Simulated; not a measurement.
# (4-phenylthiophenyl)diphenylsulfonium (C24H19S2+): charged states by level of theory, part 2 of 3

Aim: the energy of adding an electron for (4-phenylthiophenyl)diphenylsulfonium (C24H19S2+), by energy differences, and how well orbital energies stand in for it.

Gaussian basis; as each input shows.

## (10) Relaxing the charge 0 doublet

File in.yaml:

```yaml
crystal:
  periodic: [false, false, false]
  atoms:
    - {symbol: C, position_ang: [6.113534, -0.002927, -1.421371]}
    - {symbol: C, position_ang: [5.662575, 1.081770, -0.650292]}
    - {symbol: C, position_ang: [4.913822, 0.854930, 0.514780]}
    - {symbol: C, position_ang: [4.612003, -0.467079, 0.896857]}
    - {symbol: S, position_ang: [3.710671, -0.765451, 2.415216]}
    - {symbol: C, position_ang: [2.029178, -0.720255, 1.896874]}
    - {symbol: C, position_ang: [1.615876, -0.530021, 0.555847]}
    - {symbol: C, position_ang: [0.258497, -0.507792, 0.229770]}
    - {symbol: C, position_ang: [-0.696530, -0.678395, 1.248959]}
    - {symbol: S, position_ang: [-2.450438, -0.646496, 0.937555]}
    - {symbol: C, position_ang: [-2.616887, -1.127109, -0.790712]}
    - {symbol: C, position_ang: [-2.686765, -2.510558, -1.032861]}
    - {symbol: C, position_ang: [-2.805453, -2.951766, -2.357920]}
    - {symbol: C, position_ang: [-2.866732, -2.020828, -3.408567]}
    - {symbol: C, position_ang: [-2.808589, -0.642744, -3.142251]}
    - {symbol: C, position_ang: [-2.682900, -0.179299, -1.823490]}
    - {symbol: C, position_ang: [-2.927053, 1.092426, 0.961758]}
    - {symbol: C, position_ang: [-1.976324, 2.120997, 0.881839]}
    - {symbol: C, position_ang: [-2.429335, 3.448551, 0.920177]}
    - {symbol: C, position_ang: [-3.800960, 3.727768, 1.038516]}
    - {symbol: C, position_ang: [-4.734705, 2.681705, 1.127146]}
    - {symbol: C, position_ang: [-4.302958, 1.348361, 1.097926]}
    - {symbol: C, position_ang: [-0.307586, -0.888782, 2.588167]}
    - {symbol: C, position_ang: [1.048703, -0.902296, 2.906319]}
    - {symbol: C, position_ang: [5.068073, -1.558376, 0.132199]}
    - {symbol: C, position_ang: [5.817934, -1.319490, -1.030284]}
    - {symbol: H, position_ang: [6.708215, 0.179242, -2.330055]}
    - {symbol: H, position_ang: [5.904594, 2.112967, -0.951481]}
    - {symbol: H, position_ang: [4.566857, 1.695546, 1.135176]}
    - {symbol: H, position_ang: [2.368230, -0.403786, -0.235444]}
    - {symbol: H, position_ang: [-0.051858, -0.371451, -0.816703]}
    - {symbol: H, position_ang: [-2.648052, -3.232626, -0.202737]}
    - {symbol: H, position_ang: [-2.861857, -4.030885, -2.567456]}
    - {symbol: H, position_ang: [-2.968553, -2.373165, -4.445799]}
    - {symbol: H, position_ang: [-2.864914, 0.083818, -3.966737]}
    - {symbol: H, position_ang: [-2.647143, 0.898727, -1.607086]}
    - {symbol: H, position_ang: [-0.902901, 1.892453, 0.802944]}
    - {symbol: H, position_ang: [-1.700336, 4.271010, 0.861760]}
    - {symbol: H, position_ang: [-4.145152, 4.772301, 1.071299]}
    - {symbol: H, position_ang: [-5.808054, 2.903085, 1.231129]}
    - {symbol: H, position_ang: [-5.026862, 0.522320, 1.178009]}
    - {symbol: H, position_ang: [-1.060434, -1.037940, 3.377027]}
    - {symbol: H, position_ang: [1.360497, -1.063697, 3.949602]}
    - {symbol: H, position_ang: [4.838787, -2.585937, 0.453885]}
    - {symbol: H, position_ang: [6.181295, -2.168827, -1.629478]}
basis:
  gaussian: {orbitals: def2-SVP, fitting: {mean_field: def2-universal-jkfit}}
magnetization: {spin_polarized: true, initial_magnetization: 1}
hamiltonian: {xc: pbe, dispersion: d4}
scf: {lower_state_search: "off"}
output: {orbitals: {seedname: orbitals}}
relax: {f_tol: 0.03, max_steps: 70}
```

Launch:

```bash
$ dft run in.yaml --threads 2 --pin off --events-out ev --progress --plain --max-ram 22528MiB --backend cuda --devices 0, --max-vram 18GiB
```

The program printed:

```text
Functional definition: PBE
  name "PBE"
  cite "Perdew, Burke & Ernzerhof, Phys. Rev. Lett. 77, 3865 (1996) doi:10.1103/PhysRevLett.77.3865"
  parent pbe
  parameter kappa = 0.804
  parameter beta = 0.06672455060314922
  exchange = pbe_x(kappa = kappa, mu = beta*pi^2/3)
  correlation = pbe_c(beta = beta)
these checks for a lower state are left out or cut short: stability, starts, cluster_reference, orbital_swaps, neighbouring_geometries, increment
2398 factors; integrals over basis functions are off by at most 2.2e-1 eV
mean field evaluation 1: about -46750.3498 eV, gradient 9.3e1 eV
mean field evaluation 2: about -46579.1815 eV, gradient 2.0e2 eV
mean field evaluation 4: about -46791.2850 eV, gradient 3.6e1 eV
mean field evaluation 8: about -46798.8224 eV, gradient 5.5e0 eV
mean field evaluation 16: about -46798.9223 eV, gradient 3.3e0 eV
mean field -46799.05039943 eV, -1719.8333806435 hartree, gradient 1.6e-6 eV, S^2 0.752757; 0 other end points of the search recorded, 0 dependent functions left out
the calculation of the forces begins
reference -46799.05047420 eV, -1719.8333833911 hartree; 98, 97 occupied and 369, 370 virtual orbitals, 2398 factors
relax step   1: F+E_penalty+E_count = -46800.99741911 eV  Δ(F+E_penalty+E_count) = +0.000e0 eV  max|allowed force component| = 1.440e0 eV/Å  Δτ_max = 0.0000 Å  (67 SCF iters, accepted)
these checks for a lower state are left out or cut short: stability, starts, cluster_reference, orbital_swaps, neighbouring_geometries, increment
2398 factors; integrals over basis functions are off by at most 2.2e-1 eV
mean field evaluation 32: about -46799.1983 eV, gradient 9.0e-4 eV
mean field -46799.19831355 eV, -1719.8388163869 hartree, gradient 3.1e-6 eV, S^2 0.753081; 0 other end points of the search recorded, 0 dependent functions left out
the calculation of the forces begins
reference -46799.19838842 eV, -1719.8388191383 hartree; 98, 97 occupied and 369, 370 virtual orbitals, 2398 factors
relax step   2: F+E_penalty+E_count = -46801.14062169 eV  Δ(F+E_penalty+E_count) = -1.432e-1 eV  max|allowed force component| = 5.991e-1 eV/Å  Δτ_max = 0.1284 Å  (31 SCF iters, accepted)
these checks for a lower state are left out or cut short: stability, starts, cluster_reference, orbital_swaps, neighbouring_geometries, increment
2398 factors; integrals over basis functions are off by at most 2.2e-1 eV
mean field -46799.25139818 eV, -1719.8407672112 hartree, gradient 1.9e-6 eV, S^2 0.753313; 0 other end points of the search recorded, 0 dependent functions left out
the calculation of the forces begins
reference -46799.25147328 eV, -1719.8407699710 hartree; 98, 97 occupied and 369, 370 virtual orbitals, 2398 factors
relax step   3: F+E_penalty+E_count = -46801.18497740 eV  Δ(F+E_penalty+E_count) = -4.436e-2 eV  max|allowed force component| = 3.320e-1 eV/Å  Δτ_max = 0.1190 Å  (30 SCF iters, accepted)
[... from here on, the SCF cycles and remarks between the steps are left out ...]
relax step   4: F+E_penalty+E_count = -46801.20266799 eV  Δ(F+E_penalty+E_count) = -1.769e-2 eV  max|allowed force component| = 1.635e-1 eV/Å  Δτ_max = 0.1217 Å  (26 SCF iters, accepted)
relax step   5: F+E_penalty+E_count = -46801.22215823 eV  Δ(F+E_penalty+E_count) = -1.949e-2 eV  max|allowed force component| = 1.975e-1 eV/Å  Δτ_max = 0.1927 Å  (23 SCF iters, accepted)
relax step   6: F+E_penalty+E_count = -46801.23578448 eV  Δ(F+E_penalty+E_count) = -1.363e-2 eV  max|allowed force component| = 2.720e-1 eV/Å  Δτ_max = 0.1952 Å  (23 SCF iters, accepted)
relax step   7: F+E_penalty+E_count = -46801.25239178 eV  Δ(F+E_penalty+E_count) = -1.661e-2 eV  max|allowed force component| = 2.443e-1 eV/Å  Δτ_max = 0.1127 Å  (24 SCF iters, accepted)
relax step   8: F+E_penalty+E_count = -46801.27556267 eV  Δ(F+E_penalty+E_count) = -2.317e-2 eV  max|allowed force component| = 2.043e-1 eV/Å  Δτ_max = 0.1948 Å  (27 SCF iters, accepted)
relax step   9: F+E_penalty+E_count = -46801.28942184 eV  Δ(F+E_penalty+E_count) = -1.386e-2 eV  max|allowed force component| = 2.165e-1 eV/Å  Δτ_max = 0.1949 Å  (24 SCF iters, accepted)
relax step  10: F+E_penalty+E_count = -46801.30123259 eV  Δ(F+E_penalty+E_count) = -1.181e-2 eV  max|allowed force component| = 2.414e-1 eV/Å  Δτ_max = 0.1321 Å  (23 SCF iters, accepted)
relax step  11: F+E_penalty+E_count = -46801.31333280 eV  Δ(F+E_penalty+E_count) = -1.210e-2 eV  max|allowed force component| = 1.424e-1 eV/Å  Δτ_max = 0.1256 Å  (24 SCF iters, accepted)
relax step  12: F+E_penalty+E_count = -46801.32247771 eV  Δ(F+E_penalty+E_count) = -9.145e-3 eV  max|allowed force component| = 2.254e-1 eV/Å  Δτ_max = 0.1625 Å  (23 SCF iters, accepted)
relax step  13: F+E_penalty+E_count = -46801.32782308 eV  Δ(F+E_penalty+E_count) = -5.345e-3 eV  max|allowed force component| = 1.802e-1 eV/Å  Δτ_max = 0.1942 Å  (23 SCF iters, accepted)
relax step  14: F+E_penalty+E_count = -46801.33506432 eV  Δ(F+E_penalty+E_count) = -7.241e-3 eV  max|allowed force component| = 5.353e-2 eV/Å  Δτ_max = 0.0611 Å  (22 SCF iters, accepted)
relax step  15: F+E_penalty+E_count = -46801.34006207 eV  Δ(F+E_penalty+E_count) = -4.998e-3 eV  max|allowed force component| = 5.443e-2 eV/Å  Δτ_max = 0.1177 Å  (22 SCF iters, accepted)
relax step  16: F+E_penalty+E_count = -46801.34385206 eV  Δ(F+E_penalty+E_count) = -3.790e-3 eV  max|allowed force component| = 9.682e-2 eV/Å  Δτ_max = 0.1966 Å  (22 SCF iters, accepted)
relax step  17: F+E_penalty+E_count = -46801.34669458 eV  Δ(F+E_penalty+E_count) = -2.843e-3 eV  max|allowed force component| = 8.114e-2 eV/Å  Δτ_max = 0.0671 Å  (22 SCF iters, accepted)
relax step  18: F+E_penalty+E_count = -46801.35032471 eV  Δ(F+E_penalty+E_count) = -3.630e-3 eV  max|allowed force component| = 6.091e-2 eV/Å  Δτ_max = 0.1191 Å  (23 SCF iters, accepted)
relax step  19: F+E_penalty+E_count = -46801.35226898 eV  Δ(F+E_penalty+E_count) = -1.944e-3 eV  max|allowed force component| = 1.089e-1 eV/Å  Δτ_max = 0.1946 Å  (23 SCF iters, accepted)
relax step  20: F+E_penalty+E_count = -46801.35503129 eV  Δ(F+E_penalty+E_count) = -2.762e-3 eV  max|allowed force component| = 4.798e-2 eV/Å  Δτ_max = 0.0167 Å  (18 SCF iters, accepted)
relax step  21: F+E_penalty+E_count = -46801.35341766 eV  Δ(F+E_penalty+E_count) = +1.614e-3 eV  max|allowed force component| = 1.263e-1 eV/Å  Δτ_max = 0.0658 Å  (25 SCF iters, rejected (line search))
relax step  22: F+E_penalty+E_count = -46801.35648828 eV  Δ(F+E_penalty+E_count) = -1.457e-3 eV  max|allowed force component| = 2.603e-2 eV/Å  Δτ_max = 0.0318 Å  (25 SCF iters, accepted)
relax step  23: F+E_penalty+E_count = -46801.35867134 eV  Δ(F+E_penalty+E_count) = -2.183e-3 eV  max|allowed force component| = 2.678e-2 eV/Å  Δτ_max = 0.0960 Å  (23 SCF iters, accepted)
relax step  24: F+E_penalty+E_count = -46801.36170016 eV  Δ(F+E_penalty+E_count) = -3.029e-3 eV  max|allowed force component| = 6.627e-2 eV/Å  Δτ_max = 0.1465 Å  (22 SCF iters, accepted)
relax step  25: F+E_penalty+E_count = -46801.36183063 eV  Δ(F+E_penalty+E_count) = -1.305e-4 eV  max|allowed force component| = 1.751e-1 eV/Å  Δτ_max = 0.1938 Å  (23 SCF iters, accepted)
relax step  26: F+E_penalty+E_count = -46801.36640742 eV  Δ(F+E_penalty+E_count) = -4.577e-3 eV  max|allowed force component| = 8.039e-2 eV/Å  Δτ_max = 0.0129 Å  (19 SCF iters, accepted)
relax step  27: F+E_penalty+E_count = -46801.36976664 eV  Δ(F+E_penalty+E_count) = -3.359e-3 eV  max|allowed force component| = 3.896e-2 eV/Å  Δτ_max = 0.0913 Å  (22 SCF iters, accepted)
relax step  28: F+E_penalty+E_count = -46801.37461315 eV  Δ(F+E_penalty+E_count) = -4.847e-3 eV  max|allowed force component| = 7.541e-2 eV/Å  Δτ_max = 0.1956 Å  (22 SCF iters, accepted)
relax step  29: F+E_penalty+E_count = -46801.37819274 eV  Δ(F+E_penalty+E_count) = -3.580e-3 eV  max|allowed force component| = 1.073e-1 eV/Å  Δτ_max = 0.1953 Å  (23 SCF iters, accepted)
relax step  30: F+E_penalty+E_count = -46801.38120239 eV  Δ(F+E_penalty+E_count) = -3.010e-3 eV  max|allowed force component| = 8.762e-2 eV/Å  Δτ_max = 0.1053 Å  (22 SCF iters, accepted)
relax step  31: F+E_penalty+E_count = -46801.38504167 eV  Δ(F+E_penalty+E_count) = -3.839e-3 eV  max|allowed force component| = 7.373e-2 eV/Å  Δτ_max = 0.1039 Å  (22 SCF iters, accepted)
relax step  32: F+E_penalty+E_count = -46801.39044039 eV  Δ(F+E_penalty+E_count) = -5.399e-3 eV  max|allowed force component| = 8.517e-2 eV/Å  Δτ_max = 0.1958 Å  (23 SCF iters, accepted)
relax step  33: F+E_penalty+E_count = -46801.39281331 eV  Δ(F+E_penalty+E_count) = -2.373e-3 eV  max|allowed force component| = 1.282e-1 eV/Å  Δτ_max = 0.1966 Å  (24 SCF iters, accepted)
relax step  34: F+E_penalty+E_count = -46801.39503751 eV  Δ(F+E_penalty+E_count) = -2.224e-3 eV  max|allowed force component| = 9.973e-2 eV/Å  Δτ_max = 0.0264 Å  (22 SCF iters, accepted)
relax step  35: F+E_penalty+E_count = -46801.39788628 eV  Δ(F+E_penalty+E_count) = -2.849e-3 eV  max|allowed force component| = 4.792e-2 eV/Å  Δτ_max = 0.0636 Å  (23 SCF iters, accepted)
relax step  36: F+E_penalty+E_count = -46801.40146728 eV  Δ(F+E_penalty+E_count) = -3.581e-3 eV  max|allowed force component| = 6.166e-2 eV/Å  Δτ_max = 0.1797 Å  (23 SCF iters, accepted)
relax step  37: F+E_penalty+E_count = -46801.40325193 eV  Δ(F+E_penalty+E_count) = -1.785e-3 eV  max|allowed force component| = 1.040e-1 eV/Å  Δτ_max = 0.1966 Å  (24 SCF iters, accepted)
relax step  38: F+E_penalty+E_count = -46801.40515642 eV  Δ(F+E_penalty+E_count) = -1.904e-3 eV  max|allowed force component| = 7.041e-2 eV/Å  Δτ_max = 0.0074 Å  (18 SCF iters, accepted)
relax step  39: F+E_penalty+E_count = -46801.40519914 eV  Δ(F+E_penalty+E_count) = -4.272e-5 eV  max|allowed force component| = 6.584e-2 eV/Å  Δτ_max = 0.0010 Å  (15 SCF iters, accepted)
relax step  40: F+E_penalty+E_count = -46801.40732031 eV  Δ(F+E_penalty+E_count) = -2.121e-3 eV  max|allowed force component| = 2.189e-2 eV/Å  Δτ_max = 0.1030 Å  (23 SCF iters, accepted)
relax step  41: F+E_penalty+E_count = -46801.40889298 eV  Δ(F+E_penalty+E_count) = -1.573e-3 eV  max|allowed force component| = 4.849e-2 eV/Å  Δτ_max = 0.1936 Å  (24 SCF iters, accepted)
relax step  42: F+E_penalty+E_count = -46801.40978453 eV  Δ(F+E_penalty+E_count) = -8.915e-4 eV  max|allowed force component| = 5.940e-2 eV/Å  Δτ_max = 0.0931 Å  (23 SCF iters, accepted)
relax step  43: F+E_penalty+E_count = -46801.41080227 eV  Δ(F+E_penalty+E_count) = -1.018e-3 eV  max|allowed force component| = 3.452e-2 eV/Å  Δτ_max = 0.0772 Å  (22 SCF iters, accepted)
these checks for a lower state are left out or cut short: stability, starts, cluster_reference, orbital_swaps, neighbouring_geometries, increment
2398 factors; integrals over basis functions are off by at most 2.2e-1 eV
mean field -46799.47466056 eV, -1719.8489719522 hartree, gradient 1.6e-6 eV, S^2 0.753698; 0 other end points of the search recorded, 0 dependent functions left out
the calculation of the forces begins
reference -46799.47473327 eV, -1719.8489746243 hartree; 98, 97 occupied and 369, 370 virtual orbitals, 2398 factors
relax step  44: F+E_penalty+E_count = -46801.41168127 eV  Δ(F+E_penalty+E_count) = -8.790e-4 eV  max|allowed force component| = 2.191e-2 eV/Å  Δτ_max = 0.1099 Å  (23 SCF iters, accepted)
Total energy: -46801.41175398 eV, -1719.9201588224 hartree
Atom 0 at     6.535688    -1.142699    -0.764648 Å, force     0.003249    -0.017478     0.008469 eV/Å
Atom 1 at     6.930026    -0.121685     0.116085 Å, force    -0.003520     0.007656     0.001590 eV/Å
Atom 2 at     6.018816     0.414998     1.035738 Å, force    -0.011216    -0.001696    -0.009215 eV/Å
Atom 3 at     4.696683    -0.077483     1.092445 Å, force     0.015766    -0.009036     0.011888 eV/Å
Atom 4 at     3.619261     0.633952     2.328110 Å, force     0.009249    -0.002609    -0.017262 eV/Å
Atom 5 at     1.996830     0.174944     1.770235 Å, force    -0.002609    -0.006177     0.003105 eV/Å
Atom 6 at     1.463458     0.696536     0.565442 Å, force    -0.002816     0.004932     0.000455 eV/Å
Atom 7 at     0.173301     0.371467     0.155594 Å, force    -0.002282    -0.004585     0.000356 eV/Å
Atom 8 at    -0.629699    -0.488506     0.963100 Å, force    -0.003032    -0.000454    -0.007884 eV/Å
Atom 9 at    -2.390250    -0.611805     0.741730 Å, force     0.006545     0.000241     0.002414 eV/Å
Atom 10 at    -2.532001    -1.095010    -1.021858 Å, force    -0.002589    -0.004120     0.006406 eV/Å
Atom 11 at    -1.520858    -1.871871    -1.608002 Å, force     0.004494     0.001974     0.001558 eV/Å
Atom 12 at    -1.704880    -2.365156    -2.907830 Å, force     0.001795     0.002086    -0.006090 eV/Å
Atom 13 at    -2.896511    -2.104755    -3.604858 Å, force     0.001740    -0.004293    -0.000069 eV/Å
Atom 14 at    -3.911056    -1.348915    -2.994729 Å, force    -0.007353    -0.005758     0.001401 eV/Å
Atom 15 at    -3.738954    -0.847349    -1.696692 Å, force     0.005123     0.010878     0.002205 eV/Å
Atom 16 at    -3.243223     0.988193     0.714937 Å, force     0.001933     0.003643     0.006035 eV/Å
Atom 17 at    -2.897395     2.008308    -0.205924 Å, force    -0.000925     0.001765    -0.002276 eV/Å
Atom 18 at    -3.343650     3.315217     0.022900 Å, force     0.000202     0.000298    -0.002276 eV/Å
Atom 19 at    -4.121643     3.622318     1.153901 Å, force     0.001491     0.000717     0.001768 eV/Å
Atom 20 at    -4.453019     2.602604     2.071368 Å, force    -0.001990    -0.001057     0.000028 eV/Å
Atom 21 at    -4.003138     1.295462     1.868589 Å, force    -0.002361    -0.001631    -0.000312 eV/Å
Atom 22 at    -0.113822    -0.978968     2.194591 Å, force    -0.003747    -0.001920    -0.002812 eV/Å
Atom 23 at     1.189642    -0.670752     2.575592 Å, force     0.000857     0.004354    -0.002056 eV/Å
Atom 24 at     4.301625    -1.109364     0.217149 Å, force     0.008985    -0.004427    -0.001139 eV/Å
Atom 25 at     5.219976    -1.630471    -0.706204 Å, force    -0.008681     0.021908    -0.007674 eV/Å
Atom 26 at     7.250754    -1.556653    -1.492036 Å, force    -0.012429     0.008130     0.010601 eV/Å
Atom 27 at     7.958002     0.272317     0.080647 Å, force    -0.011668    -0.004012     0.002604 eV/Å
Atom 28 at     6.325352     1.228092     1.712409 Å, force     0.003380    -0.002878    -0.003338 eV/Å
Atom 29 at     2.087458     1.355728    -0.057214 Å, force    -0.000791    -0.001269     0.001447 eV/Å
Atom 30 at    -0.214560     0.759087    -0.797856 Å, force    -0.000877    -0.000752     0.001017 eV/Å
Atom 31 at    -0.595161    -2.076202    -1.049300 Å, force    -0.001144     0.000408    -0.001366 eV/Å
Atom 32 at    -0.906369    -2.957844    -3.379905 Å, force    -0.003529    -0.001034     0.002497 eV/Å
Atom 33 at    -3.038061    -2.498581    -4.622462 Å, force     0.001628     0.002548    -0.001513 eV/Å
Atom 34 at    -4.849503    -1.146596    -3.533474 Å, force     0.002465     0.000220     0.001560 eV/Å
Atom 35 at    -4.527546    -0.252095    -1.211696 Å, force     0.003210    -0.001584    -0.002179 eV/Å
Atom 36 at    -2.318707     1.767018    -1.110345 Å, force    -0.000855     0.000329     0.000795 eV/Å
Atom 37 at    -3.085655     4.107332    -0.697554 Å, force     0.000543    -0.001558     0.002191 eV/Å
Atom 38 at    -4.464007     4.653401     1.325927 Å, force    -0.001384    -0.002666    -0.001129 eV/Å
Atom 39 at    -5.071823     2.833317     2.952288 Å, force     0.001843    -0.001188    -0.000004 eV/Å
Atom 40 at    -4.239178     0.500863     2.594578 Å, force    -0.000388     0.001960    -0.001761 eV/Å
Atom 41 at    -0.741332    -1.621905     2.831986 Å, force     0.001807     0.002579    -0.001463 eV/Å
Atom 42 at     1.610149    -1.090979     3.501472 Å, force    -0.000185     0.001682    -0.000924 eV/Å
Atom 43 at     3.275082    -1.501778     0.264297 Å, force     0.008013     0.004425    -0.004884 eV/Å
Atom 44 at     4.899908    -2.433734    -1.388512 Å, force     0.002056    -0.000551     0.007237 eV/Å
Dipole moment:    -0.630473    -0.175675    -0.503336 e Å
Checks for a lower state left out: stability, starts, cluster_reference, orbital_swaps, neighbouring_geometries, increment
```

It took 2.8 min on 1 × H100 (card shared with other runs) with 2 threads of AMD EPYC 7R13, shared host.

Along the way: (not every step is listed)

```csv
step,energy from step 1 (eV),largest force component (eV/Å)
1,0.0000,1.4402
2,-0.1432,0.5991
3,-0.1876,0.3320
4,-0.2052,0.1635
5,-0.2247,0.1975
6,-0.2384,0.2720
7,-0.2550,0.2443
8,-0.2781,0.2043
9,-0.2920,0.2165
12,-0.3251,0.2253
15,-0.3426,0.0544
18,-0.3529,0.0609
21,-0.3560,0.1263
24,-0.3643,0.0663
27,-0.3723,0.0390
30,-0.3838,0.0876
33,-0.3954,0.1282
36,-0.4040,0.0617
39,-0.4078,0.0658
40,-0.4099,0.0219
41,-0.4115,0.0485
42,-0.4124,0.0594
43,-0.4134,0.0345
44,-0.4143,0.0219
```

The force was under the threshold of 0.03 eV/Å already at step 22, but the program went on to step 44.

Distances of close pairs at the start and the end, largest changes first:

```csv
bond,before (Å),after (Å),change (Å)
S10–C11,1.802,1.834,+0.033
C8–C9,1.407,1.427,+0.020
S5–C6,1.760,1.776,+0.016
C17–C18,1.403,1.417,+0.014
C9–C23,1.410,1.422,+0.012
S10–C17,1.803,1.813,+0.010
C17–C22,1.406,1.415,+0.009
C20–C21,1.405,1.411,+0.006
```

(Continued in part 3 of 3.)
